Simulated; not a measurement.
# Cr2O3 (R-3c): energies of magnetic orders, part 2 of 3

Which of a few magnetic orders of Cr2O3 (R-3c) is lowest at one geometry?

DFT r²SCAN, scalar-relativistic, plane waves, PAW.

### 3 Antiferromagnetic, in the cell as typed

Input file input.yaml:

```yaml
crystal:
  lattice:
    - [2.4980048311, 1.4422237617, 4.5069451155]
    - [-2.4980048311, 1.4422237617, 4.5069451155]
    - [0.0, -2.8844475232, 4.5069451156]
  atoms:
    - { symbol: Cr, position: [0.3497256899, 0.3497256899, 0.3497256899], spin: 3.0 }
    - { symbol: Cr, position: [0.1502743101, 0.1502743101, 0.1502743101], spin: 3.0 }
    - { symbol: Cr, position: [0.6502743101, 0.6502743101, 0.6502743101], spin: -3.0 }
    - { symbol: Cr, position: [0.8497256899, 0.8497256899, 0.8497256899], spin: -3.0 }
    - { symbol: O, position: [0.5517053457, 0.9482946543, 0.25] }
    - { symbol: O, position: [0.25, 0.5517053457, 0.9482946543] }
    - { symbol: O, position: [0.9482946543, 0.25, 0.5517053457] }
    - { symbol: O, position: [0.4482946543, 0.0517053457, 0.75] }
    - { symbol: O, position: [0.75, 0.4482946543, 0.0517053457] }
    - { symbol: O, position: [0.0517053457, 0.75, 0.4482946543] }
basis:
  ecutwfc: 500
  ecutrho_ratio: 4
kpoints:
  mp_grid: { grid: [6, 6, 6] }
hamiltonian:
  xc: r2scan
scf:
  occupations: { method: gaussian, width: 0.05 }
  lower_state_search: "off"
output:
  forces: true
  stress: true
  eigenvalues: true
  populations: true
magnetization:
  spin_polarized: true
```

Command:

```sh
> dft run input.yaml --threads 4 --pin off --max-ram 10240MiB --backend cpu --events-out ev --progress --plain --runs-dir out
```

Output:

```text
Warning: RAYON_NUM_THREADS=4 ignored (pool sized by the plan → 4); use --threads N
[... 10 set-up lines as earlier in the session ...]
Crystal: 10 atoms, lattice volume = 97.423 Å³
Basis set: ecut = 500 eV, 2471 PW (Γ), exchange–correlation on 160×160×160 points (64 copies of the dense FFT grid, shifted against one another)
Bands: 63, of which v1, the nominal top of the filled ones, is band 46 counted from 1 (45 counted from 0)
[... 1 set-up line as earlier in the session ...]
Space group: R32 (ITA 155), of the structure as read, at distance tolerance 4.6e-5 Å
Magnetic group: BNS 167.106 (UNI 1336), of the structure as read, at distance tolerance 4.6e-5 Å
k-points: 32 of 216 (time reversal used)
[... 8 set-up lines as earlier in the session ...]
Starting moments: Σ|m| = 12 μB on 4 of 10 sites
Starting magnetic order: antiferromagnet; an inversion exchanges its spin sublattices: spin-degenerate at every k-point
[... 2 set-up lines as earlier in the session ...]
SCF iter   1: F=-16948.479520 eV  HF=-16946.750334 eV  |F-HF|=1.73e0  |Δ(HF+E_count)|=         —  Δρ=5.34e-2 (↑5.34e-2 ↓5.34e-2)  dr2=3.77e0  dr2_τ=2.54e-1  dr2_m=1.38e0  M=0.000 μB ∫|m|=11.952 μB  β_m=0.30  ethr=3.10e-3  ⟨swp⟩=5.5  Hψ=12717  notcnv=0  defer=61
Mixer restart at iter 1: flushing history
preconditioner: auto → Resta (q_TF=auto, 2.702 Å⁻¹)  ε∞=7.3  [insulator: Δε(μ)=0.784 eV  Ē_g=11.639 eV  σ=0.050 eV  W_gap=1.00  n_scr=26 (ndim 8)  ℏωp=29.1 eV  f_vac=0.000  D(μ)=0.00/eV (n_scr^D=0)  ε∞_Penn≈7.3]
spin=Collinear: Resta preconditioning applied to the charge; magnetization (m = ρ↑ − ρ↓) channel mixes plain (no charge-response kernel on spin).
spin-set hold released at iteration 1 (the charge has settled, or the pull on large starting moments outlasts its swing): the magnetisation degrees of freedom join the quasi-Newton model from the next iteration; the mixer history was flushed
SCF iter   2: F=-16950.344575 eV  HF=-16948.599358 eV  |F-HF|=1.75e0  |Δ(HF+E_count)|=    1.85e0  Δρ=3.97e-2 (↑3.97e-2 ↓3.97e-2)  dr2=1.09e0  dr2_τ=6.23e-2  dr2_m=8.96e-1  M=0.000 μB ∫|m|=12.032 μB  β_m=0.30  ethr=3.10e-3  ⟨swp⟩=2.2  Hψ=6227  notcnv=0  defer=664  κ⁻¹=1.0e0(r=1)
SCF iter   3: F=-16950.761928 eV  HF=-16950.071528 eV  |F-HF|=6.90e-1  |Δ(HF+E_count)|=    1.47e0  Δρ=2.44e-2 (↑2.44e-2 ↓2.44e-2)  dr2=3.44e-1  dr2_τ=2.82e-2  dr2_m=3.27e-1  M=0.000 μB ∫|m|=12.023 μB  β_m=0.30  ethr=1.19e-3  ⟨swp⟩=2.4  Hψ=5806  notcnv=0  defer=664  κ⁻¹=1.1e-1(r=2)
SCF iter   4: F=-16950.903129 eV  HF=-16950.874360 eV  |F-HF|=2.88e-2  |Δ(HF+E_count)|=   8.03e-1  Δρ=5.85e-3 (↑5.85e-3 ↓5.85e-3)  dr2=4.54e-2  dr2_τ=2.10e-3  dr2_m=1.06e-2  M=0.000 μB ∫|m|=11.905 μB  β_m=0.30  ethr=3.74e-4  ⟨swp⟩=2.2  Hψ=8232  notcnv=0  defer=656  κ⁻¹=2.3e-2(r=3)
SCF iter   5: F=-16950.912402 eV  HF=-16950.904610 eV  |F-HF|=7.79e-3  |Δ(HF+E_count)|=   3.02e-2  Δρ=3.41e-3 (↑3.41e-3 ↓3.41e-3)  dr2=1.07e-2  dr2_τ=3.68e-4  dr2_m=6.39e-3  M=0.000 μB ∫|m|=11.850 μB  β_m=0.30  ethr=4.94e-5  ⟨swp⟩=2.4  Hψ=7150  notcnv=0  defer=656  κ⁻¹=7.6e-4(r=4)
SCF iter   6: F=-16950.914535 eV  HF=-16950.914797 eV  |F-HF|=2.61e-4  |Δ(HF+E_count)|=   1.02e-2  Δρ=6.19e-4 (↑6.19e-4 ↓6.19e-4)  dr2=1.45e-3  dr2_τ=1.53e-5  dr2_m=8.35e-5  M=0.000 μB ∫|m|=11.786 μB  β_m=0.30  ethr=1.17e-5  ⟨swp⟩=2.0  Hψ=7010  notcnv=0  defer=656  κ⁻¹=5.2e-5(r=5)
SCF iter   7: F=-16950.914898 eV  HF=-16950.915023 eV  |F-HF|=1.24e-4  |Δ(HF+E_count)|=   2.26e-4  Δρ=4.56e-4 (↑4.56e-4 ↓4.56e-4)  dr2=5.13e-4  dr2_τ=8.46e-6  dr2_m=5.25e-5  M=0.000 μB ∫|m|=11.775 μB  β_m=0.30  ethr=1.58e-6  ⟨swp⟩=3.0  Hψ=7032  notcnv=0  defer=656  κ⁻¹=3.3e-5(r=6)
SCF iter   8: F=-16950.915000 eV  HF=-16950.914972 eV  |F-HF|=2.75e-5  |Δ(HF+E_count)|=   5.06e-5  Δρ=1.20e-4 (↑1.20e-4 ↓1.20e-4)  dr2=3.25e-5  dr2_τ=9.17e-7  dr2_m=2.72e-6  M=0.000 μB ∫|m|=11.767 μB  β_m=0.30  ethr=5.57e-7  ⟨swp⟩=2.0  Hψ=5552  notcnv=0  defer=656  κ⁻¹=3.1e-6(r=7)
SCF iter   9: F=-16950.915031 eV  HF=-16950.915016 eV  |F-HF|=1.46e-5  |Δ(HF+E_count)|=   4.44e-5  Δρ=8.64e-5 (↑8.64e-5 ↓8.64e-5)  dr2=1.40e-5  dr2_τ=4.03e-7  dr2_m=1.56e-6  M=0.000 μB ∫|m|=11.767 μB  β_m=0.30  ethr=3.54e-8  ⟨swp⟩=3.0  Hψ=6920  notcnv=0  defer=656  κ⁻¹=1.1e-6(r=8)
SCF iter  10: F=-16950.915034 eV  HF=-16950.915035 eV  |F-HF|=1.08e-6  |Δ(HF+E_count)|=   1.83e-5  Δρ=2.05e-5 (↑2.05e-5 ↓2.05e-5)  dr2=8.41e-7  dr2_τ=2.68e-8  dr2_m=1.26e-7  M=0.000 μB ∫|m|=11.768 μB  β_m=0.30  ethr=1.52e-8  ⟨swp⟩=2.0  Hψ=6320  notcnv=0  defer=656  κ⁻¹=8.4e-8(r=8)
SCF iter  11: F=-16950.915034 eV  HF=-16950.915034 eV  |F-HF|=3.35e-7  |Δ(HF+E_count)|=   1.11e-6  Δρ=1.31e-5 (↑1.31e-5 ↓1.31e-5)  dr2=3.05e-7  dr2_τ=1.05e-8  dr2_m=4.30e-8  M=0.000 μB ∫|m|=11.769 μB  β_m=0.30  ethr=9.14e-10  ⟨swp⟩=2.0  Hψ=5680  notcnv=0  defer=656  κ⁻¹=1.6e-7(r=8)
SCF iter  12: F=-16950.915034 eV  HF=-16950.915034 eV  |F-HF|=5.51e-8  |Δ(HF+E_count)|=   5.49e-7  Δρ=7.81e-6 (↑7.81e-6 ↓7.79e-6)  dr2=1.27e-7  dr2_τ=3.38e-9  dr2_m=6.70e-9  M=0.000 μB ∫|m|=11.769 μB  β_m=0.30  ethr=3.32e-10  ⟨swp⟩=2.0  Hψ=6320  notcnv=0  defer=656  κ⁻¹=1.7e-7(r=8)
SCF iter  13: F=-16950.915034 eV  HF=-16950.915034 eV  |F-HF|=3.60e-9  |Δ(HF+E_count)|=   7.25e-8  Δρ=3.92e-6 (↑3.92e-6 ↓3.92e-6)  dr2=3.14e-8  dr2_τ=8.63e-10  dr2_m=1.51e-9  M=0.000 μB ∫|m|=11.769 μB  β_m=0.30  ethr=1.09e-10  ⟨swp⟩=10.7  Hψ=14504  notcnv=0  κ⁻¹=1.5e-7(r=8)
SCF iter  14: F=-16950.915034 eV  HF=-16950.915034 eV  |F-HF|=1.18e-9  |Δ(HF+E_count)|=   1.03e-8  Δρ=1.42e-6 (↑1.42e-6 ↓1.42e-6)  dr2=4.22e-9  dr2_τ=1.30e-10  dr2_m=1.77e-10  M=0.000 μB ∫|m|=11.769 μB  ethr=3.42e-11  ⟨swp⟩=3.0  Hψ=8692  notcnv=0
SCF 1 converged in 14 iterations: F = -16950.915034 eV  dr2 = 4.22e-9
this state was not tested for a lower state beside it, because the mixer in use, unlike msr1, does not test its closes by its own steps (another_mixer; see scf.mixing.algorithm and scf.lower_state_search)
SCF converged after 14 iterations
Magnetization: 0.0000 μB (46.0000 up, 46.0000 down)
Absolute magnetization: 11.7836 μB (∫|ρ↑−ρ↓|, with the PAW one-centre terms)
Spin contamination: 5.8608 ħ² per cell (⟨S²⟩ above its minimum at these occupations)
Per-site moments (μB) at R_I (Å): [(2.3662105494716923, 0.8126001318142805), (2.3662105494716936, 0.8126001318142806), (-2.3662105548616963, 0.8126001318142806), (-2.3662105548616985, 0.8126001318142808), (-0.015669046569752935, 0.8126001318142806), (-0.015669046569752935, 0.8126001318142806), (-0.015669046569753084, 0.8126001318142807), (0.015669044056779886, 0.8126001318142805), (0.015669044056779872, 0.8126001318142805), (0.015669044056780025, 0.8126001318142805)]
Free energy (F): -16950.915034 eV
Harris-Foulkes:  -16950.915034 eV  (|F-HF|=1.18e-9)
Internal energy: -16950.915034 eV  (E = F + TS)
E sigma→0 (E₀):  -16950.915034 eV
Fermi energy:    12.915677 eV
--- Per-component energies (eV) ---
  E_band       = -972.807096
  E_kinetic    = 2420.617894
  E_local      = -7901.379992  (includes V_loc(G=0)·N_el)
  E_nonlocal   = 610.205005
  E_hartree    = 3222.511283
  E_xc         = -987.420150
  E_vxc        = -1426.504323  (∫ρ·V_xc dr)
  E_paw        = -5775.643869  (= ΣΔE_a)
  E_vpaw       = -1209.991268  (= ΣTr[D̂ρ^β])
  E_aug_tail   = 0.006738  (compensation charges beyond the density's cutoff)
  E_vtau       = 89.219743  (kinetic-family band-sum trace: ∫τ·v_τ [+ j·A + Jᵃ·Aᵃ] dr)
  E_ewald      = -8538.530990
  E_core_change = -1.280955  (= ΣΔE_core)
  E_smearing   = -0.000000  (= −TS)
  E_closure    = 0.000000  (closes the sum)
  Σ components = -16950.915034   (vs F -16950.915034, Δ=0.00e0)
--- Forces (eV/Å), atoms counted from 1 ---
  atom   1  Cr    -0.00000000    -0.00000000    -0.20754475
  atom   2  Cr     0.00000000     0.00000000     0.20754475
  atom   3  Cr     0.00000000     0.00000000     0.20754429
  atom   4  Cr    -0.00000000    -0.00000000    -0.20754429
  atom   5  O      0.12884949    -0.00000000    -0.00000000
  atom   6  O     -0.06442475     0.11158693    -0.00000000
  atom   7  O     -0.06442475    -0.11158693     0.00000000
  atom   8  O     -0.12884943     0.00000000     0.00000000
  atom   9  O      0.06442472    -0.11158688     0.00000000
  atom  10  O      0.06442472     0.11158688    -0.00000000
  max |Σ_I F_I| component: 4.16e-17 eV/Å
--- Stress (GPa, compression-positive) ---
       -3.519874       0.000000      -0.000000
        0.000000      -3.519874       0.000000
       -0.000000       0.000000       1.256658
  P = ⅓ Tr σ = -1.9277 GPa (-19.277 kbar)
--- Band table (eV; the first three rows and the last of 64) ---
  k-point 0 ↑: bands = ["-63.7991", "-63.7808", "-60.2394", "-60.2192", "-34.0637", "-34.0101", "-34.0101", "-34.0004", "-34.0004", "-33.9009", "-30.4548", "-30.4166", "-30.4166", "-30.4026", "-30.4026", "-30.2645", "-9.0357", "-7.5180", "-7.5180", "-7.3879", "-7.3343", "-7.3343", "4.6581", "5.5091", "5.5091", "5.6367", "5.7667", "5.7667", "6.6065", "6.7645", "6.7645", "7.1395", "7.1395", "7.6172", "8.4598", "8.5098", "8.5098", "9.4120", "9.4120", "9.4485", "10.4623", "10.7350", "10.7350", "11.1935", "11.1935", "11.7607", "14.1824", "14.1824", "14.5086", "14.5086", "14.7159", "15.5409", "15.5409", "15.7406", "15.7406", "16.1411", "16.7529", "16.7529", "17.0288", "17.0288", "17.7543", "21.4375", "23.6123"]
[... 3 lines left out ...]
--- Löwdin populations: 10 sites ---
  site symbol       q [e]    m [muB]
     0     Cr     12.6920     2.7626
     1     Cr     12.6920     2.7626
     2     Cr     12.6920    -2.7626
     3     Cr     12.6920    -2.7626
     4      O      6.7925    -0.0127
     5      O      6.7925    -0.0127
     6      O      6.7925    -0.0127
     7      O      6.7925     0.0127
     8      O      6.7925     0.0127
     9      O      6.7925     0.0127
  spilling = 0.005183 (of n_electrons = 92.000000)
```

Wall time 46 s (4 threads of Intel Xeon at 2.70GHz, shared host); peak memory 0.94 GiB.

Read off: volume 9.742 Å³/atom, pressure -1.93 GPa, mesh gap 2.31 eV, moments in the atoms' spheres Cr 2.37, -2.37 μB.

In this order, neighbours among magnetic atoms: 1 of 4 parallel, 3 of 9 parallel (shell by shell, nearest first).

### 4 Antiferromagnetic, in the cell as typed

Edit input.yaml of step 3 so:

```diff
@@ -7,4 +7,4 @@
     - { symbol: Cr, position: [0.3497256899, 0.3497256899, 0.3497256899], spin: 3.0 }
-    - { symbol: Cr, position: [0.1502743101, 0.1502743101, 0.1502743101], spin: 3.0 }
-    - { symbol: Cr, position: [0.6502743101, 0.6502743101, 0.6502743101], spin: -3.0 }
+    - { symbol: Cr, position: [0.1502743101, 0.1502743101, 0.1502743101], spin: -3.0 }
+    - { symbol: Cr, position: [0.6502743101, 0.6502743101, 0.6502743101], spin: 3.0 }
     - { symbol: Cr, position: [0.8497256899, 0.8497256899, 0.8497256899], spin: -3.0 }
```

Command:

```sh
> dft run input.yaml --threads 4 --pin off --max-ram 10240MiB --backend cpu --events-out ev --progress --plain --runs-dir out
```

Output:

```text
Warning: RAYON_NUM_THREADS=4 ignored (pool sized by the plan → 4); use --threads N
[... 10 set-up lines as earlier in the session ...]
Crystal: 10 atoms, lattice volume = 97.423 Å³
Basis set: ecut = 500 eV, 2471 PW (Γ), exchange–correlation on 160×160×160 points (64 copies of the dense FFT grid, shifted against one another)
Bands: 63, of which v1, the nominal top of the filled ones, is band 46 counted from 1 (45 counted from 0)
[... 1 set-up line as earlier in the session ...]
Space group: R-3 (ITA 148), of the structure as read, at distance tolerance 4.6e-5 Å
Magnetic group: BNS 167.107 (UNI 1337), of the structure as read, at distance tolerance 4.6e-5 Å
k-points: 40 of 216
[... 8 set-up lines as earlier in the session ...]
Starting moments: Σ|m| = 12 μB on 4 of 10 sites
Starting magnetic order: altermagnet, g-wave, bulk spin-momentum locking; spin-degenerate planes through Γ normal to [0 1 -1], [1 -1 0], [1 0 -1] of the run's lattice
[... 2 set-up lines as earlier in the session ...]
SCF iter   1: F=-16948.484957 eV  HF=-16946.388001 eV  |F-HF|=2.10e0  |Δ(HF+E_count)|=         —  Δρ=5.43e-2 (↑5.43e-2 ↓5.43e-2)  dr2=3.77e0  dr2_τ=2.60e-1  dr2_m=1.43e0  M=0.000 μB ∫|m|=11.889 μB  β_m=0.30  ethr=3.10e-3  ⟨swp⟩=5.0  Hψ=15666  notcnv=0  defer=144
Mixer restart at iter 1: flushing history
preconditioner: auto → Resta (q_TF=auto, 2.702 Å⁻¹)  ε∞=7.3  [insulator: Δε(μ)=0.852 eV  Ē_g=11.624 eV  σ=0.050 eV  W_gap=1.00  n_scr=26 (ndim 8)  ℏωp=29.1 eV  f_vac=0.000  D(μ)=0.00/eV (n_scr^D=0)  ε∞_Penn≈7.3]
spin=Collinear: Resta preconditioning applied to the charge; magnetization (m = ρ↑ − ρ↓) channel mixes plain (no charge-response kernel on spin).
spin-set hold released at iteration 1 (the charge has settled, or the pull on large starting moments outlasts its swing): the magnetisation degrees of freedom join the quasi-Newton model from the next iteration; the mixer history was flushed
SCF iter   2: F=-16950.247558 eV  HF=-16948.400198 eV  |F-HF|=1.85e0  |Δ(HF+E_count)|=    2.01e0  Δρ=3.98e-2 (↑3.98e-2 ↓3.98e-2)  dr2=1.13e0  dr2_τ=6.43e-2  dr2_m=8.89e-1  M=0.000 μB ∫|m|=11.920 μB  β_m=0.30  ethr=3.10e-3  ⟨swp⟩=2.5  Hψ=8606  notcnv=0  defer=994  κ⁻¹=1.0e0(r=1)
SCF iter   3: F=-16950.653378 eV  HF=-16949.965025 eV  |F-HF|=6.88e-1  |Δ(HF+E_count)|=    1.56e0  Δρ=2.38e-2 (↑2.38e-2 ↓2.38e-2)  dr2=3.42e-1  dr2_τ=2.79e-2  dr2_m=3.05e-1  M=0.000 μB ∫|m|=11.870 μB  β_m=0.30  ethr=1.22e-3  ⟨swp⟩=2.2  Hψ=7266  notcnv=0  defer=990  κ⁻¹=1.2e-1(r=2)
SCF iter   4: F=-16950.784209 eV  HF=-16950.755042 eV  |F-HF|=2.92e-2  |Δ(HF+E_count)|=   7.90e-1  Δρ=5.95e-3 (↑5.95e-3 ↓5.95e-3)  dr2=4.77e-2  dr2_τ=2.16e-3  dr2_m=1.07e-2  M=0.000 μB ∫|m|=11.723 μB  β_m=0.30  ethr=3.72e-4  ⟨swp⟩=2.3  Hψ=9908  notcnv=0  defer=982  κ⁻¹=2.3e-2(r=3)
SCF iter   5: F=-16950.793396 eV  HF=-16950.784988 eV  |F-HF|=8.41e-3  |Δ(HF+E_count)|=   2.99e-2  Δρ=3.51e-3 (↑3.51e-3 ↓3.51e-3)  dr2=1.14e-2  dr2_τ=3.97e-4  dr2_m=6.71e-3  M=0.000 μB ∫|m|=11.659 μB  β_m=0.30  ethr=5.18e-5  ⟨swp⟩=2.0  Hψ=8834  notcnv=0  defer=982  κ⁻¹=8.4e-4(r=4)
SCF iter   6: F=-16950.795634 eV  HF=-16950.795855 eV  |F-HF|=2.21e-4  |Δ(HF+E_count)|=   1.09e-2  Δρ=5.90e-4 (↑5.90e-4 ↓5.90e-4)  dr2=1.41e-3  dr2_τ=1.32e-5  dr2_m=6.88e-5  M=0.000 μB ∫|m|=11.594 μB  β_m=0.30  ethr=1.24e-5  ⟨swp⟩=2.0  Hψ=8436  notcnv=0  defer=982  κ⁻¹=5.2e-5(r=5)
SCF iter   7: F=-16950.795927 eV  HF=-16950.796036 eV  |F-HF|=1.09e-4  |Δ(HF+E_count)|=   1.82e-4  Δρ=4.64e-4 (↑4.63e-4 ↓4.64e-4)  dr2=5.44e-4  dr2_τ=8.74e-6  dr2_m=5.39e-5  M=0.000 μB ∫|m|=11.583 μB  β_m=0.30  ethr=1.53e-6  ⟨swp⟩=3.0  Hψ=8549  notcnv=0  defer=982  κ⁻¹=3.4e-5(r=6)
SCF iter   8: F=-16950.796023 eV  HF=-16950.795993 eV  |F-HF|=3.03e-5  |Δ(HF+E_count)|=   4.36e-5  Δρ=1.33e-4 (↑1.33e-4 ↓1.33e-4)  dr2=3.56e-5  dr2_τ=1.04e-6  dr2_m=3.46e-6  M=0.000 μB ∫|m|=11.575 μB  β_m=0.30  ethr=5.91e-7  ⟨swp⟩=2.0  Hψ=6778  notcnv=0  defer=982  κ⁻¹=1.9e-6(r=7)
SCF iter   9: F=-16950.796047 eV  HF=-16950.796035 eV  |F-HF|=1.23e-5  |Δ(HF+E_count)|=   4.24e-5  Δρ=8.21e-5 (↑8.20e-5 ↓8.21e-5)  dr2=1.34e-5  dr2_τ=3.50e-7  dr2_m=1.33e-6  M=0.000 μB ∫|m|=11.575 μB  β_m=0.30  ethr=3.87e-8  ⟨swp⟩=3.0  Hψ=8502  notcnv=0  defer=982  κ⁻¹=1.2e-6(r=8)
SCF iter  10: F=-16950.796050 eV  HF=-16950.796051 eV  |F-HF|=1.54e-6  |Δ(HF+E_count)|=   1.61e-5  Δρ=2.16e-5 (↑2.16e-5 ↓2.16e-5)  dr2=9.64e-7  dr2_τ=3.32e-8  dr2_m=1.57e-7  M=0.000 μB ∫|m|=11.576 μB  β_m=0.30  ethr=1.46e-8  ⟨swp⟩=2.0  Hψ=7738  notcnv=0  defer=982  κ⁻¹=1.1e-7(r=8)
SCF iter  11: F=-16950.796050 eV  HF=-16950.796050 eV  |F-HF|=2.46e-7  |Δ(HF+E_count)|=   1.37e-6  Δρ=1.29e-5 (↑1.29e-5 ↓1.29e-5)  dr2=3.25e-7  dr2_τ=9.66e-9  dr2_m=4.73e-8  M=0.000 μB ∫|m|=11.576 μB  β_m=0.30  ethr=1.05e-9  ⟨swp⟩=2.0  Hψ=6938  notcnv=0  defer=982  κ⁻¹=3.1e-7(r=8)
SCF iter  12: F=-16950.796050 eV  HF=-16950.796050 eV  |F-HF|=9.88e-8  |Δ(HF+E_count)|=   4.08e-7  Δρ=8.94e-6 (↑8.90e-6 ↓8.94e-6)  dr2=1.57e-7  dr2_τ=4.38e-9  dr2_m=1.19e-8  M=0.000 μB ∫|m|=11.577 μB  β_m=0.30  ethr=3.53e-10  ⟨swp⟩=2.0  Hψ=7738  notcnv=0  defer=982  κ⁻¹=1.6e-7(r=8)
SCF iter  13: F=-16950.796050 eV  HF=-16950.796050 eV  |F-HF|=2.56e-9  |Δ(HF+E_count)|=   1.33e-7  Δρ=3.48e-6 (↑3.48e-6 ↓3.48e-6)  dr2=2.35e-8  dr2_τ=7.19e-10  dr2_m=1.40e-9  M=0.000 μB ∫|m|=11.577 μB  β_m=0.30  ethr=1.09e-10  ⟨swp⟩=10.7  Hψ=20912  notcnv=0  κ⁻¹=1.4e-7(r=8)
SCF iter  14: F=-16950.796050 eV  HF=-16950.796050 eV  |F-HF|=5.51e-9  |Δ(HF+E_count)|=   7.27e-9  Δρ=1.48e-6 (↑1.48e-6 ↓1.48e-6)  dr2=5.06e-9  dr2_τ=1.48e-10  dr2_m=1.40e-10  M=0.000 μB ∫|m|=11.577 μB  ethr=2.55e-11  ⟨swp⟩=3.0  Hψ=10750  notcnv=0
SCF 1 converged in 14 iterations: F = -16950.796050 eV  dr2 = 5.06e-9
this state was not tested for a lower state beside it, because the mixer in use, unlike msr1, does not test its closes by its own steps (another_mixer; see scf.mixing.algorithm and scf.lower_state_search)
SCF converged after 14 iterations
Magnetization: 0.0000 μB (46.0000 up, 46.0000 down)
Absolute magnetization: 11.5827 μB (∫|ρ↑−ρ↓|, with the PAW one-centre terms)
Spin contamination: 5.8641 ħ² per cell (⟨S²⟩ above its minimum at these occupations)
Per-site moments (μB) at R_I (Å): [(2.344079104446269, 0.8126001318142805), (-2.3440790993766125, 0.8126001318142806), (2.3440791044462697, 0.8126001318142806), (-2.3440790993766134, 0.8126001318142808), (1.0240399256653573e-9, 0.8126001318142806), (1.0240401798636605e-9, 0.8126001318142806), (1.0240400122607598e-9, 0.8126001318142807), (1.0240400830613223e-9, 0.8126001318142805), (1.024040482157702e-9, 0.8126001318142805), (1.0240402283133615e-9, 0.8126001318142805)]
Free energy (F): -16950.796050 eV
Harris-Foulkes:  -16950.796050 eV  (|F-HF|=5.51e-9)
Internal energy: -16950.796050 eV  (E = F + TS)
E sigma→0 (E₀):  -16950.796050 eV
Fermi energy:    12.767218 eV
--- Per-component energies (eV) ---
  E_band       = -971.868620
  E_kinetic    = 2420.885568
  E_local      = -7902.295970  (includes V_loc(G=0)·N_el)
  E_nonlocal   = 610.397579
  E_hartree    = 3223.196648
  E_xc         = -987.427121
  E_vxc        = -1426.440548  (∫ρ·V_xc dr)
  E_paw        = -5775.747552  (= ΣΔE_a)
  E_vpaw       = -1209.992487  (= ΣTr[D̂ρ^β])
  E_aug_tail   = 0.006741  (compensation charges beyond the density's cutoff)
  E_vtau       = 89.181214  (kinetic-family band-sum trace: ∫τ·v_τ [+ j·A + Jᵃ·Aᵃ] dr)
  E_ewald      = -8538.530990
  E_core_change = -1.280955  (= ΣΔE_core)
  E_smearing   = -0.000000  (= −TS)
  E_closure    = 0.000000  (closes the sum)
  Σ components = -16950.796050   (vs F -16950.796050, Δ=0.00e0)
--- Forces (eV/Å), atoms counted from 1 ---
  atom   1  Cr     0.00000000    -0.00000000    -0.46473539
  atom   2  Cr    -0.00000000     0.00000000     0.46473540
  atom   3  Cr    -0.00000000     0.00000000     0.46473539
  atom   4  Cr     0.00000000    -0.00000000    -0.46473540
  atom   5  O      0.11189886    -0.00000002     0.00000002
  atom   6  O     -0.05594941     0.09690726     0.00000002
  atom   7  O     -0.05594945    -0.09690724     0.00000002
  atom   8  O     -0.11189886     0.00000002    -0.00000002
  atom   9  O      0.05594941    -0.09690726    -0.00000002
  atom  10  O      0.05594945     0.09690724    -0.00000002
  max |Σ_I F_I| component: 5.55e-17 eV/Å
--- Stress (GPa, compression-positive) ---
       -0.286346      -0.000000       0.000000
        0.000000      -0.286346      -0.000000
        0.000000      -0.000000      -3.951392
  P = ⅓ Tr σ = -1.5080 GPa (-15.080 kbar)
--- Band table (eV; the first three rows and the last of 80) ---
[... 4 lines left out ...]
--- Löwdin populations: 10 sites ---
  site symbol       q [e]    m [muB]
     0     Cr     12.6883     2.7324
     1     Cr     12.6883    -2.7324
     2     Cr     12.6883     2.7324
     3     Cr     12.6883    -2.7324
     4      O      6.7949     0.0000
     5      O      6.7949     0.0000
     6      O      6.7949     0.0000
     7      O      6.7949     0.0000
     8      O      6.7949     0.0000
     9      O      6.7949     0.0000
  spilling = 0.005190 (of n_electrons = 92.000000)
```

Wall time 37 s (4 threads of Intel Xeon at 2.70GHz, shared host); peak memory 1.1 GiB.

Result: volume 9.742 Å³/atom, pressure -1.51 GPa, mesh gap 2.37 eV, moments in the atoms' spheres Cr 2.34, -2.34 μB.

In this order, neighbours among magnetic atoms: 3 of 4 parallel, 0 of 9 parallel (shell by shell, nearest first).

(Continued in part 3 of 3.)
